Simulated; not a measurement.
# Nb2O5: one candidate structure, part 4 of 4

Aim: relax Nb2O5 from this start, structure listed in a database for this formula (P2_1/m, No. 11), and see where it ends.

DFT r2SCAN, scalar-relativistic, plane waves, PAW.

## (6) Variant: mp_grid.shift [0.5, 0.5, 0.5]

Input file input.yaml:

```yaml
crystal:
  lattice:
    - [6.6770684389, 0.0, 0.0018516324]
    - [0.0, 3.8031925935, 0.0]
    - [-0.0552060552, 0.0, 7.1268923475]
  atoms:
    - { symbol: Nb, position: [0.1967005638, 0.75, 0.8992682953] }
    - { symbol: Nb, position: [0.7303847994, 0.75, 0.7008806043] }
    - { symbol: Nb, position: [0.2696152006, 0.25, 0.2991193957] }
    - { symbol: Nb, position: [0.8032994362, 0.25, 0.1007317047] }
    - { symbol: O, position: [0.1432207793, 0.25, 0.9684396441] }
    - { symbol: O, position: [0.4525192708, 0.75, 0.8248483187] }
    - { symbol: O, position: [0.7450734526, 0.25, 0.7980377835] }
    - { symbol: O, position: [0.0294087676, 0.75, 0.6921669441] }
    - { symbol: O, position: [0.6727179952, 0.75, 0.467497959] }
    - { symbol: O, position: [0.3272820048, 0.25, 0.532502041] }
    - { symbol: O, position: [0.9705912324, 0.25, 0.3078330559] }
    - { symbol: O, position: [0.2549265474, 0.75, 0.2019622165] }
    - { symbol: O, position: [0.5474807292, 0.25, 0.1751516813] }
    - { symbol: O, position: [0.8567792207, 0.75, 0.0315603559] }
basis:
  ecutwfc: 500
kpoints:
  mp_grid: { grid: [4, 6, 4], shift: [0.5, 0.5, 0.5] }
hamiltonian:
  xc: r2scan
scf:
  occupations: { method: gaussian, width: 0.02 }
output:
  forces: true
  eigenvalues: true
  stress: true
```

Run with:

```bash
$ dft run input.yaml --threads 1 --pin off --max-ram 3072MiB --backend cpu --events-out ev --progress --plain --runs-dir out
```

Output (excerpt; [...] marks lines left out):

```text
Warning: RAYON_NUM_THREADS=1 ignored (pool sized by the plan → 1); use --threads N
[...]
Pseudopotentials: kind: paw
Pseudopotential: Nb, paw, valence charge 13, recommended cutoff 500 eV (meta_gga), Nb.paw
Pseudopotential: O, paw, valence charge 6, recommended cutoff 500 eV (meta_gga), O.paw
Functional definition: r2SCAN
[...]
Crystal: 14 atoms, lattice volume = 180.982 Å³
[...]
  atom   5  O      0.00128856    -0.00000000     0.00012738
  atom   6  O      0.00470594    -0.00000000    -0.00406808
  atom   7  O     -0.00023194     0.00000000     0.00110062
  atom   8  O     -0.00139136     0.00000000     0.00372521
[...]
--- Stress (GPa, compression-positive) ---
        0.004850       0.000000      -0.001532
        0.000000      -0.016240      -0.000000
       -0.001532      -0.000000      -0.023338
  P = ⅓ Tr σ = -0.0116 GPa (-0.116 kbar)
--- Band table (eV; the first three rows and the last of 24) ---
[...]
```

It took 52 s on 1 thread of AMD EPYC 7R43 (Zen 3), shared host; peak memory 0.93 GiB.

```tsv
run	ending	energy change	pressure (GPa)	gap (eV)	force (eV/Å)	cycles	time
step 5	converged	0	0.0	3.19	0.01	-	4.8 min
variant	converged	0.0 meV/atom	0.0	3.34	0.01	10	52 s
```

Changing the k-point mesh moves the energy by 0.0 meV/atom, and the gap on the mesh goes from 3.19 to 3.34 eV. The energy is not variational in the mesh, so the sign tells nothing. A gap read on a mesh depends on which points the mesh holds, and a coarse mesh shifts the density too.

## (7) Results

The summary covers parts 1 to 4. Changes of volume or cell count from the first structure of part 1.

Formation energies count from the elements, computed with the same settings in runs not shown here.

```
                          quantity                                                                      value
                              cell  a = 6.677 Å, b = 3.803 Å, c = 7.127 Å, α = 90.00°, β = 90.43°, γ = 90.00°
                       space group                                                            P2_1/m (No. 11)
                            volume                                                              12.93 Å³/atom
                   gap on the mesh                                                                    3.19 eV
formation energy from the elements                                                             -2.827 eV/atom
```

What this shows: The space group stayed P2_1/m, and from the first guess the volume went from 14.67 to 12.93 Å³/atom. With -2.83 eV/atom it lies under the elements, which doesn't yet make it stable against other compounds of them.

The gaps are Kohn-Sham values of a semilocal functional, not quasiparticle or optical gaps. Such gaps usually fall short of the measured ones.
